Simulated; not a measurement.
**NbCu3Os: a trial structure relaxed**

Where does this trial cell of NbCu3Os go when cell and atoms are let free?

Computed with an electronic-structure code (DFT PBE, scalar-relativistic, plane waves, PAW, unless a step's input says otherwise).

### Step 1. Starting point

It takes space group Pm-3m (No. 221, cubic). Conventional cell: a = 4.133 Å, b = 4.133 Å, c = 4.133 Å, α = 90.00°, β = 90.00°, γ = 90.00°. Around Nb (site symmetry m-3m) lie 12 Cu at 2.92 Å. Around Cu (site symmetry 4/mmm) lie 2 Os at 2.07 Å. Os (site symmetry m-3m) has 6 Cu at 2.07 Å as nearest neighbours.

As a file:

```
CELL_PARAMETERS angstrom
4.13275 0.00000 0.00000
0.00000 4.13275 0.00000
0.00000 0.00000 4.13275
ATOMIC_POSITIONS crystal
Nb 0.00000 0.00000 0.00000
Cu 0.50000 0.00000 0.50000
Cu 0.50000 0.50000 0.00000
Cu 0.00000 0.50000 0.50000
Os 0.50000 0.50000 0.50000
```

Recipe of the guess: species swapped into a database cell of Pr3InO (Pm-3m, No. 221), with Cu on the Pr sites, Nb on the In sites and Os on the O sites. Its size is a rough estimate.

### Step 2. The guess as it stands, on a coarse mesh

File input.yaml:

```yaml
crystal:
  lattice:
    - [4.13274634, 0.0, 0.0]
    - [0.0, 4.13274634, 0.0]
    - [0.0, 0.0, 4.13274634]
  atoms:
    - { symbol: Nb, position: [0.0, 0.0, 0.0] }
    - { symbol: Cu, position: [0.5, 0.0, 0.5] }
    - { symbol: Cu, position: [0.5, 0.5, 0.0] }
    - { symbol: Cu, position: [0.0, 0.5, 0.5] }
    - { symbol: Os, position: [0.5, 0.5, 0.5] }
basis:
  ecutwfc: 420
kpoints:
  mp_grid: { grid: [4, 4, 4] }
hamiltonian:
  xc: pbe
scf:
  occupations: { method: gaussian, width: 0.1 }
  lower_state_search: "off"
output:
  forces: true
  stress: true
  eigenvalues: true
```

On the command line:

```
> dft run input.yaml --threads 1 --pin off --max-ram 2048MiB --backend cpu --events-out ev --progress --plain --runs-dir out
```

Output (excerpt; [...] marks lines left out):

```text
[...]
SCF converged after 8 iterations
Free energy (F): -35801.686372 eV
[...]
E sigma→0 (E₀):  -35801.676286 eV
Entropy (-TS):   -0.020173 eV (-4.035 meV/atom)
Fermi energy:    18.378213 eV
[...]
--- Forces (eV/Å), atoms counted from 1 ---
  atom   1  Nb    -0.00000000    -0.00000000    -0.00000000
  atom   2  Cu     0.00000000    -0.00000000     0.00000000
  atom   3  Cu     0.00000000    -0.00000000    -0.00000000
  atom   4  Cu     0.00000000     0.00000000     0.00000000
  atom   5  Os     0.00000000     0.00000000     0.00000000
[...]
--- Stress (GPa, compression-positive) ---
       57.493443      -0.000000       0.000000
       -0.000000      57.493443       0.000000
        0.000000       0.000000      57.493443
  P = ⅓ Tr σ = 57.4934 GPa (574.934 kbar)
--- Band table (eV; the first three rows and the last of 10) ---
[...]
```

It took 2.2 s on 1 thread of Arm Neoverse V2, shared host; peak memory 0.35 GiB.

The probe gives pressure 57.5 GPa, largest force 0.00 eV/Å, gap on this mesh none (metal). A guess like this is first relaxed loosely on the coarse mesh.

### Step 3. A loose first relaxation

Changes to input.yaml since step 2:

```diff
@@ -24 +24,6 @@
   eigenvalues: true
+relax:
+  adjacent_minimum: "off"
+  f_tol: 0.04
+  max_steps: 70
+  cell: { stress_tol: 0.4 }
```

On the command line:

```
> dft run input.yaml --threads 1 --pin off --max-ram 2048MiB --backend cpu --events-out ev --progress --plain --runs-dir out
```

Output:

```text
Warning: RAYON_NUM_THREADS=1 ignored (pool sized by the plan → 1); use --threads N
Engine: dft, aarch64-unknown-linux-gnu
Pseudopotentials: kind: paw
Pseudopotential: Nb, paw, valence charge 13, recommended cutoff 420 eV (normal), Nb.paw
Pseudopotential: Cu, paw, valence charge 19, recommended cutoff 420 eV (normal), Cu.paw
Pseudopotential: Os, paw, valence charge 16, recommended cutoff 420 eV (normal), Os.paw
Functional definition: PBE
  parameter kappa = 0.804
  parameter beta = 0.06672455060314922
  exchange = pbe_x(kappa = kappa, mu = beta*pi^2/3)
  correlation = pbe_c(beta = beta)
Crystal: 5 atoms, lattice volume = 70.586 Å³
Basis set: ecut = 420 eV, 1357 PW (Γ), exchange–correlation on 60×60×60 points (8 copies of the dense FFT grid, shifted against one another)
Bands: 52, of which v1, the nominal top of the filled ones, is band 43 counted from 1 (42 counted from 0)
Symmetry: 48 space group operations
Space group: Pm-3m (ITA 221), of the structure as read, at distance tolerance 4.1e-5 Å
k-points: 10 of 64
Non-local potential: Nb, projectors of the file, l = 0: 3, l = 1: 2, l = 2: 2, l = 3: 1
Non-local potential: Cu, projectors of the file, l = 0: 3, l = 1: 2, l = 2: 3, l = 3: 1
Non-local potential: Os, projectors of the file, l = 0: 3, l = 1: 2, l = 2: 2, l = 3: 1
PAW form: soft (Blöchl's): semilocal exchange-correlation on the pseudo side does not see the compensation charge
PAW one-centre angular grid: Nb, 590 points (default); XC on 64 Gauss nodes
PAW one-centre angular grid: Cu, 590 points (default); XC on 64 Gauss nodes
PAW one-centre angular grid: Os, 590 points (default); XC on 64 Gauss nodes
Initial density: superposition of atomic densities (neutral atoms: chi_scale 0, normalization atom), corrected by the library's trained network
Initial wavefunctions: pseudopotential atomic-orbital guess
Functional: x = pbe(κ = 0.804, μ = 0.2195149727645171), c = pbe(β = 0.06672455060314922)
SCF iter   1: F=—  HF=-35801.722963 eV  |F-HF|=—  |Δ(HF+E_count)|=         —  Δρ=1.64e-2  dr2=2.37e-1  ethr=1.77e-3  ⟨swp⟩=5.7  Hψ=1753  notcnv=0
preconditioner: auto → Resta (q_TF=auto, 2.820 Å⁻¹)  ε∞=10.6  [insulator: Δε(μ)=0.108 eV  Ē_g=10.275 eV  σ=0.100 eV  W_gap=0.54  n_scr=26 (ndim 8)  ℏωp=31.9 eV  f_vac=0.000  D(μ)=4.04/eV (n_scr^D=32)  ε∞_Penn≈10.6]
SCF iter   2: F=—  HF=-35801.696251 eV  |F-HF|=—  |Δ(HF+E_count)|=   2.67e-2  Δρ=8.06e-3  dr2=5.99e-2  ethr=2.76e-4  ⟨swp⟩=1.5  Hψ=612  notcnv=0
SCF iter   3: F=—  HF=-35801.687445 eV  |F-HF|=—  |Δ(HF+E_count)|=   8.81e-3  Δρ=3.19e-3  dr2=5.09e-3  ethr=6.97e-5  ⟨swp⟩=2.0  Hψ=707  notcnv=0
SCF iter   4: F=—  HF=-35801.686326 eV  |F-HF|=—  |Δ(HF+E_count)|=   1.12e-3  Δρ=5.98e-4  dr2=1.56e-4  ethr=5.92e-6  ⟨swp⟩=2.0  Hψ=728  notcnv=0
SCF iter   5: F=—  HF=-35801.686353 eV  |F-HF|=—  |Δ(HF+E_count)|=   2.70e-5  Δρ=1.38e-4  dr2=9.30e-6  ethr=1.82e-7  ⟨swp⟩=2.0  Hψ=767  notcnv=0
SCF iter   6: F=—  HF=-35801.686372 eV  |F-HF|=—  |Δ(HF+E_count)|=   1.90e-5  Δρ=3.00e-5  dr2=7.90e-7  ethr=1.08e-8  ⟨swp⟩=1.6  Hψ=594  notcnv=0
SCF iter   7: F=—  HF=-35801.686372 eV  |F-HF|=—  |Δ(HF+E_count)|=   2.38e-7  Δρ=1.22e-5  dr2=1.32e-7  ethr=1.16e-10  ⟨swp⟩=7.9  Hψ=2139  notcnv=0
SCF iter   8: F=-35801.686372 eV  HF=-35801.686372 eV  |F-HF|=2.45e-9  |Δ(HF+E_count)|=   1.18e-8  Δρ=2.73e-6  dr2=4.02e-9  ethr=1.16e-10  ⟨swp⟩=3.6  Hψ=1483  notcnv=0
SCF 1 converged in 8 iterations: F = -35801.686372 eV  dr2 = 4.02e-9
relax step   1: F+E_penalty+E_count = -35801.68637202 eV  Δ(F+E_penalty+E_count) = +0.000e0 eV  max|allowed force component| = 3.311e-28 eV/Å  Δτ_max = 0.0000 Å  P = +57.493 GPa  Ω = 70.586 Å³  (8 SCF iters, dr2 threshold 1.00e-7 eV, accepted)
Crystal: 5 atoms, lattice volume = 81.420 Å³
Basis set: ecut = 420 eV, 1575 PW (Γ), exchange–correlation on 60×60×60 points (8 copies of the dense FFT grid, shifted against one another)
Initial density: handed on by an earlier stage of this run
Initial wavefunctions: those handed on with the density
iter 1 solved again at ethr=2.38e-3 eV; its pass at ethr=3.10e-3 eV (dr2=2.05e0 eV) is discarded
SCF iter   1: F=—  HF=-35804.378313 eV  |F-HF|=—  |Δ(HF+E_count)|=         —  Δρ=5.24e-2  dr2=2.05e0  ethr=2.38e-3  ⟨swp⟩=1.1  Hψ=2728  notcnv=0
preconditioner: auto → Kerker (q_TF=auto, 2.753 Å⁻¹)  [metal: Δε(μ)=0.098 eV  Ē_g=6.363 eV  σ=0.100 eV  W_gap=0.44  n_scr=26 (ndim 8)  ℏωp=27.9 eV  f_vac=0.000  D(μ)=5.31/eV (n_scr^D=56)]
SCF iter   2: F=—  HF=-35804.141849 eV  |F-HF|=—  |Δ(HF+E_count)|=   2.36e-1  Δρ=8.76e-3  dr2=7.32e-2  ethr=2.38e-3  ⟨swp⟩=2.1  Hψ=773  notcnv=0
preconditioner: auto → Resta (q_TF=auto, 2.753 Å⁻¹)  ε∞=22.1  [insulator: Δε(μ)=0.118 eV  Ē_g=6.070 eV  σ=0.100 eV  W_gap=0.59  n_scr=26 (ndim 8)  ℏωp=27.9 eV  f_vac=0.000  D(μ)=4.35/eV (n_scr^D=32)  ε∞_Penn≈22.1]
SCF iter   3: F=—  HF=-35804.105701 eV  |F-HF|=—  |Δ(HF+E_count)|=   3.61e-2  Δρ=6.97e-3  dr2=4.82e-2  ethr=8.51e-5  ⟨swp⟩=2.0  Hψ=869  notcnv=0  defer=8
SCF iter   4: F=—  HF=-35804.101560 eV  |F-HF|=—  |Δ(HF+E_count)|=   4.14e-3  Δρ=2.68e-3  dr2=3.97e-3  ethr=5.60e-5  ⟨swp⟩=2.0  Hψ=696  notcnv=0  defer=8
SCF iter   5: F=—  HF=-35804.103724 eV  |F-HF|=—  |Δ(HF+E_count)|=   2.16e-3  Δρ=5.07e-4  dr2=2.35e-4  ethr=4.62e-6  ⟨swp⟩=2.0  Hψ=702  notcnv=0  defer=8
SCF iter   6: F=—  HF=-35804.103711 eV  |F-HF|=—  |Δ(HF+E_count)|=   1.32e-5  Δρ=1.29e-4  dr2=1.34e-5  ethr=2.73e-7  ⟨swp⟩=2.4  Hψ=833  notcnv=0  defer=8
SCF iter   7: F=—  HF=-35804.103711 eV  |F-HF|=—  |Δ(HF+E_count)|=   4.35e-8  Δρ=5.12e-5  dr2=2.35e-6  ethr=1.56e-8  ⟨swp⟩=2.1  Hψ=671  notcnv=0  defer=8
SCF iter   8: F=-35804.103711 eV  HF=-35804.103711 eV  |F-HF|=2.92e-8  |Δ(HF+E_count)|=   2.91e-7  Δρ=7.70e-6  dr2=4.83e-8  ethr=5.81e-10  ⟨swp⟩=8.1  Hψ=2233  notcnv=0
SCF 2 converged in 8 iterations: F = -35804.103711 eV  dr2 = 4.83e-8
relax step   2: F+E_penalty+E_count = -35804.10371102 eV  Δ(F+E_penalty+E_count) = -2.417e0 eV  max|allowed force component| = 1.401e-28 eV/Å  Δτ_max = 0.0000 Å  P = +18.592 GPa  Ω = 81.420 Å³  energy of the carried Pulay correction = -5.613e-3 eV  (8 SCF iters, dr2 threshold 5.00e-7 eV, accepted)
Crystal: 5 atoms, lattice volume = 87.850 Å³
Basis set: ecut = 420 eV, 1743 PW (Γ), exchange–correlation on 60×60×60 points (8 copies of the dense FFT grid, shifted against one another)
iter 1 solved again at ethr=6.67e-4 eV; its pass at ethr=3.10e-3 eV (dr2=5.74e-1 eV) is discarded
SCF iter   1: F=—  HF=-35804.637717 eV  |F-HF|=—  |Δ(HF+E_count)|=         —  Δρ=2.82e-2  dr2=5.97e-1  ethr=6.67e-4  ⟨swp⟩=1.0  Hψ=2200  notcnv=0
preconditioner: auto → Kerker (q_TF=auto, 2.719 Å⁻¹)  [metal: Δε(μ)=0.056 eV  Ē_g=5.688 eV  σ=0.100 eV  W_gap=0.30  n_scr=26 (ndim 8)  ℏωp=26.9 eV  f_vac=0.000  D(μ)=5.35/eV (n_scr^D=56)]
SCF iter   2: F=—  HF=-35804.572289 eV  |F-HF|=—  |Δ(HF+E_count)|=   6.54e-2  Δρ=4.58e-3  dr2=2.37e-2  ethr=6.67e-4  ⟨swp⟩=2.0  Hψ=773  notcnv=0
SCF iter   3: F=—  HF=-35804.560344 eV  |F-HF|=—  |Δ(HF+E_count)|=   1.19e-2  Δρ=4.13e-3  dr2=1.69e-2  ethr=2.76e-5  ⟨swp⟩=2.4  Hψ=1060  notcnv=0
SCF iter   4: F=—  HF=-35804.557919 eV  |F-HF|=—  |Δ(HF+E_count)|=   2.42e-3  Δρ=1.28e-3  dr2=1.20e-3  ethr=1.96e-5  ⟨swp⟩=2.0  Hψ=661  notcnv=0
SCF iter   5: F=—  HF=-35804.558466 eV  |F-HF|=—  |Δ(HF+E_count)|=   5.47e-4  Δρ=2.23e-4  dr2=4.13e-5  ethr=1.40e-6  ⟨swp⟩=2.0  Hψ=687  notcnv=0
SCF iter   6: F=—  HF=-35804.558461 eV  |F-HF|=—  |Δ(HF+E_count)|=   5.32e-6  Δρ=8.04e-5  dr2=5.81e-6  ethr=4.80e-8  ⟨swp⟩=2.5  Hψ=866  notcnv=0
SCF iter   7: F=—  HF=-35804.558461 eV  |F-HF|=—  |Δ(HF+E_count)|=   1.08e-7  Δρ=2.97e-5  dr2=9.53e-7  ethr=6.76e-9  ⟨swp⟩=2.6  Hψ=872  notcnv=0
SCF iter   8: F=-35804.558461 eV  HF=-35804.558461 eV  |F-HF|=3.11e-9  |Δ(HF+E_count)|=   7.48e-8  Δρ=3.59e-6  dr2=1.42e-8  ethr=5.81e-10  ⟨swp⟩=7.5  Hψ=1989  notcnv=0
SCF 3 converged in 8 iterations: F = -35804.558461 eV  dr2 = 1.42e-8
relax step   3: F+E_penalty+E_count = -35804.55846064 eV  Δ(F+E_penalty+E_count) = -4.547e-1 eV  max|allowed force component| = 9.214e-29 eV/Å  Δτ_max = 0.0000 Å  P = +5.018 GPa  Ω = 87.850 Å³  energy of the carried Pulay correction = -8.584e-3 eV  (8 SCF iters, dr2 threshold 5.00e-7 eV, accepted)
[... 12 lines left out ...]
relax step   4: F+E_penalty+E_count = -35804.60315883 eV  Δ(F+E_penalty+E_count) = -4.470e-2 eV  max|allowed force component| = 8.246e-29 eV/Å  Δτ_max = 0.0000 Å  P = +0.639 GPa  Ω = 90.491 Å³  energy of the carried Pulay correction = -9.736e-3 eV  (7 SCF iters, dr2 threshold 5.00e-7 eV, accepted)
[... 10 lines left out ...]
relax step   5: F+E_penalty+E_count = -35804.60380261 eV  Δ(F+E_penalty+E_count) = -6.438e-4 eV  max|allowed force component| = 3.261e-29 eV/Å  Δτ_max = 0.0000 Å  P = -0.006 GPa  Ω = 90.909 Å³  energy of the carried Pulay correction = -9.915e-3 eV  (6 SCF iters, dr2 threshold 5.00e-7 eV, accepted)
[... 14 lines left out ...]
relax step   6: F+E_penalty+E_count = -35804.64450396 eV  Δ(F+E_penalty+E_count) = -4.070e-2 eV  max|allowed force component| = 2.777e-29 eV/Å  Δτ_max = 0.0000 Å  P = +1.059 GPa  Ω = 90.909 Å³  stress off target by 1.06e0 GPa  SCF on the basis re-selected at this cell (its energy is not comparable with the rows above)  (8 SCF iters)
[... 12 lines left out ...]
relax step   7: F+E_penalty+E_count = -35804.64682635 eV  Δ(F+E_penalty+E_count) = -2.322e-3 eV  max|allowed force component| = 2.062e-29 eV/Å  Δτ_max = 0.0000 Å  P = +0.146 GPa  Ω = 91.601 Å³  energy of the carried Pulay correction = -2.647e-4 eV  (6 SCF iters, dr2 threshold 5.00e-7 eV, accepted)
iter 1 solved again at ethr=1.23e-7 eV; its pass at ethr=3.10e-3 eV (dr2=1.06e-4 eV) is discarded
SCF iter   1: F=—  HF=-35804.647029 eV  |F-HF|=—  |Δ(HF+E_count)|=         —  Δρ=7.88e-5  dr2=1.86e-7  ethr=1.23e-7  ⟨swp⟩=3.0  Hψ=3052  notcnv=0
preconditioner: auto → Kerker (q_TF=auto, 2.700 Å⁻¹)  [metal: Δε(μ)=0.090 eV  Ē_g=5.290 eV  σ=0.100 eV  W_gap=0.47  n_scr=26 (ndim 8)  ℏωp=26.3 eV  f_vac=0.000  D(μ)=4.75/eV (n_scr^D=32)]
SCF iter   2: F=—  HF=-35804.647053 eV  |F-HF|=—  |Δ(HF+E_count)|=   2.38e-5  Δρ=4.04e-5  dr2=8.44e-8  ethr=2.16e-10  ⟨swp⟩=2.0  Hψ=910  notcnv=0
SCF iter   3: F=—  HF=-35804.647060 eV  |F-HF|=—  |Δ(HF+E_count)|=   7.03e-6  Δρ=9.64e-6  dr2=1.39e-8  ethr=9.82e-11  ⟨swp⟩=1.1  Hψ=521  notcnv=0
iter 4 did not close the SCF: its close was put off for the readings that it lacked (scf_convergence_deferred on its scf_iter line)
SCF iter   4: F=-35804.647060 eV  HF=-35804.647060 eV  |F-HF|=6.04e-10  |Δ(HF+E_count)|=   3.65e-7  Δρ=1.52e-6  dr2=2.23e-9  ethr=1.61e-11  ⟨swp⟩=2.0  Hψ=733  notcnv=0
iter 5 did not close the SCF: its close was put off for the readings that it lacked (scf_convergence_deferred on its scf_iter line)
SCF iter   5: F=-35804.647060 eV  HF=-35804.647060 eV  |F-HF|=2.18e-10  |Δ(HF+E_count)|=   1.10e-9  Δρ=1.04e-6  dr2=7.68e-10  ethr=2.59e-12  ⟨swp⟩=2.0  Hψ=680  notcnv=0
SCF iter   6: F=-35804.647060 eV  HF=-35804.647060 eV  |F-HF|=7.28e-12  |Δ(HF+E_count)|=  5.89e-10  Δρ=1.14e-7  dr2=1.49e-11  ethr=1.00e-12  ⟨swp⟩=2.0  Hψ=1469  notcnv=0
SCF 8 converged in 6 iterations: F = -35804.647060 eV  dr2 = 1.49e-11
relax step   8: F+E_penalty+E_count = -35804.64706017 eV  Δ(F+E_penalty+E_count) = -2.338e-4 eV  max|allowed force component| = 2.445e-29 eV/Å  Δτ_max = 0.0000 Å  P = +0.139 GPa  Ω = 91.601 Å³  stress off target by 1.39e-1 GPa  SCF on the basis re-selected at this cell (its energy is not comparable with the rows above)  (6 SCF iters)
basis re-selected at this cell: Δ(F+E_penalty+E_count) = -2.338e-4 eV, ΔP = -0.007 GPa vs the last step (what re-selecting the basis moved, of the pressure what is left beyond the Pulay correction that the steps carried, after the strain that the cell walked since its last selection, with what the two solves' SCF thresholds leave and, on support functions, any second-order correction that the steps lacked; it is no measure of the basis error at this ecutwfc). This SCF's stress stands 1.39e-1 GPa from its target on what of the cell is left free (relax.cell.stress_tol is 4.00e-1 GPa) and its largest allowed force component is 2.45e-29 eV/Å (relax.f_tol is 4.00e-2 eV/Å): within both
SCF converged after 6 iterations
Free energy (F): -35804.647060 eV
Harris-Foulkes:  -35804.647060 eV  (|F-HF|=7.28e-12)
Internal energy: -35804.623327 eV  (E = F + TS)
E sigma→0 (E₀):  -35804.635193 eV
Entropy (-TS):   -0.023733 eV (-4.747 meV/atom)
Fermi energy:    13.037332 eV
--- Per-component energies (eV) ---
  E_band       = -1695.715674
  E_kinetic    = 1842.589281
  E_local      = -17909.990018  (includes V_loc(G=0)·N_el)
  E_nonlocal   = 1282.352817
  E_hartree    = 7789.200321
  E_xc         = -703.249170
  E_vxc        = -833.288368  (∫ρ·V_xc dr)
  E_paw        = -17065.347797  (= ΣΔE_a)
  E_vpaw       = -1655.780897  (= ΣTr[D̂ρ^β])
  E_aug_tail   = 0.000886  (compensation charges beyond the density's cutoff)
  E_ewald      = -11040.179647
  E_smearing   = -0.023733  (= −TS)
  E_closure    = -0.000000  (closes the sum)
  Σ components = -35804.647060   (vs F -35804.647060, Δ=0.00e0)
--- Forces (eV/Å), atoms counted from 1 ---
  atom   1  Nb     0.00000000    -0.00000000     0.00000000
  atom   2  Cu     0.00000000    -0.00000000    -0.00000000
  atom   3  Cu     0.00000000     0.00000000     0.00000000
  atom   4  Cu     0.00000000    -0.00000000     0.00000000
  atom   5  Os     0.00000000    -0.00000000    -0.00000000
  max |Σ_I F_I| component: 4.73e-29 eV/Å
--- Stress (GPa, compression-positive) ---
        0.139301      -0.000000       0.000000
       -0.000000       0.139301       0.000000
        0.000000       0.000000       0.139301
  P = ⅓ Tr σ = 0.1393 GPa (1.393 kbar)
--- Band table (eV; the first three rows and the last of 10) ---
  k-point 0: bands = ["-99.6686", "-99.6680", "-99.6680", "-72.7599", "-57.3137", "-57.3137", "-57.3137", "-56.8973", "-56.8973", "-56.8973", "-56.8968", "-56.8968", "-56.8968", "-43.0634", "-32.2797", "-32.2797", "-32.2797", "-19.0130", "-19.0130", "-19.0130", "5.4524", "7.4600", "7.4600", "8.1701", "8.1701", "8.1701", "9.0142", "9.6741", "9.6741", "10.3496", "10.3496", "10.3496", "10.5554", "10.5554", "10.5554", "10.8932", "11.7876", "11.7876", "13.4998", "13.4998", "13.4998", "13.7215", "13.7215", "13.7215", "13.8523", "13.8523", "13.8523", "13.9362", "13.9362", "17.2056", "19.9536", "19.9536"]
  k-point 1: bands = ["-99.6685", "-99.6681", "-99.6681", "-72.7603", "-57.3137", "-57.3137", "-57.3119", "-56.8973", "-56.8973", "-56.8973", "-56.8969", "-56.8969", "-56.8968", "-43.0634", "-32.2898", "-32.2799", "-32.2799", "-19.0160", "-19.0128", "-19.0128", "5.9057", "7.4932", "7.9150", "8.2198", "8.3963", "8.3963", "9.1470", "9.7031", "9.8663", "10.3019", "10.3019", "10.3029", "10.4194", "10.4194", "10.5555", "10.8190", "11.0953", "11.8984", "12.5610", "12.6423", "12.6423", "13.0948", "13.0948", "13.3661", "13.5258", "13.7302", "13.7681", "15.6071", "15.6071", "18.1332", "20.0014", "20.0190"]
  k-point 2: bands = ["-99.6684", "-99.6682", "-99.6680", "-72.7606", "-57.3136", "-57.3136", "-57.3102", "-56.8974", "-56.8971", "-56.8971", "-56.8971", "-56.8971", "-56.8968", "-43.0633", "-32.2998", "-32.2801", "-32.2801", "-19.0189", "-19.0127", "-19.0127", "6.4929", "7.5252", "8.2725", "8.5595", "8.7281", "8.7281", "9.2687", "9.9050", "9.9139", "9.9139", "10.0661", "10.1504", "10.2528", "10.4988", "10.4988", "10.5557", "10.6746", "11.5815", "12.2239", "12.3878", "12.3878", "12.5919", "12.6497", "12.6497", "13.5792", "13.6090", "13.6282", "17.3018", "17.3018", "18.1773", "18.5486", "18.5486"]
  k-point 9: bands = ["-99.6681", "-99.6681", "-99.6681", "-72.7622", "-57.3104", "-57.3100", "-57.3100", "-56.8988", "-56.8988", "-56.8988", "-56.8953", "-56.8953", "-56.8953", "-43.0630", "-32.3005", "-32.3005", "-32.3005", "-19.0176", "-19.0176", "-19.0176", "9.0000", "9.0000", "9.0000", "9.7191", "9.9203", "9.9203", "9.9203", "9.9247", "9.9247", "9.9247", "9.9755", "10.0818", "10.0818", "10.0818", "10.5568", "10.5568", "10.7427", "10.7427", "10.7427", "10.7648", "10.7648", "11.5754", "11.5754", "11.5754", "13.8103", "13.8103", "15.3856", "15.3856", "15.3856", "15.7745", "15.7745", "15.7745"]
--- Relaxed structure (6 steps of the walk, 6 accepted, 2 SCFs on fresh bases) ---
  F+E_penalty+E_count = -35804.64706017 eV   max|allowed force component| = 2.445e-29 eV/Å   (the final SCF, on the basis selected at the relaxed cell)
  cell:  # Å, volume = 91.6007 Å³
    - [4.507817205934171, -3.350315632423629e-33, -5.874086330381069e-33]
    - [-2.3231529954171032e-33, 4.507817205934171, -2.5679065925163143e-34]
    - [-4.846923693374543e-33, -2.5679065925163143e-34, 4.507817205934171]
  atoms:
    - { symbol: Nb, position: [5.77861047974293e-34, -2.485423862249032e-34, -1.801932300133441e-34] }
    - { symbol: Cu, position: [0.5, -1.5533899139103252e-34, 0.5] }
    - { symbol: Cu, position: [0.5, 0.5, 9.94169544901425e-35] }
    - { symbol: Cu, position: [-7.456271586761776e-35, 0.5, 0.5] }
    - { symbol: Os, position: [0.5, 0.5, 0.5] }
```

It took 20 s on 1 thread of Arm Neoverse V2, shared host; peak memory 0.39 GiB.

Step by step:

```csv
step,E - E(step 1) (eV/cell),largest force component (eV/Å),pressure (GPa),volume (Å³)
1,0.0000,0.0000,57.49,70.59
2,-2.4173,0.0000,18.59,81.42
3,-2.8721,0.0000,5.02,87.85
4,-2.9168,0.0000,0.64,90.49
5,-2.9174,0.0000,-0.01,90.91
6,-2.9581,0.0000,1.06,90.91
7,-2.9605,0.0000,0.15,91.60
8,-2.9607,0.0000,0.14,91.60
```

Step 1 is the start. Steps 6, 8 each repeat the geometry before them on a plane-wave basis chosen anew, so the energy can jump there without any move.

|  | before | after | change |
| --- | --- | --- | --- |
| a (Å) | 4.133 | 4.508 | +9.1 % |
| b (Å) | 4.133 | 4.508 | +9.1 % |
| c (Å) | 4.133 | 4.508 | +9.1 % |
| volume (Å³/atom) | 14.12 | 18.32 | +29.8 % |
| shortest distance (Å) | 2.066 | 2.254 | +9.1 % |
| space group (0.01 Å) | Pm-3m | Pm-3m | same |

Forces and stress were held to the start's 48 operations: a distortion of lower symmetry was not tested.

[end of part 1 of 2]
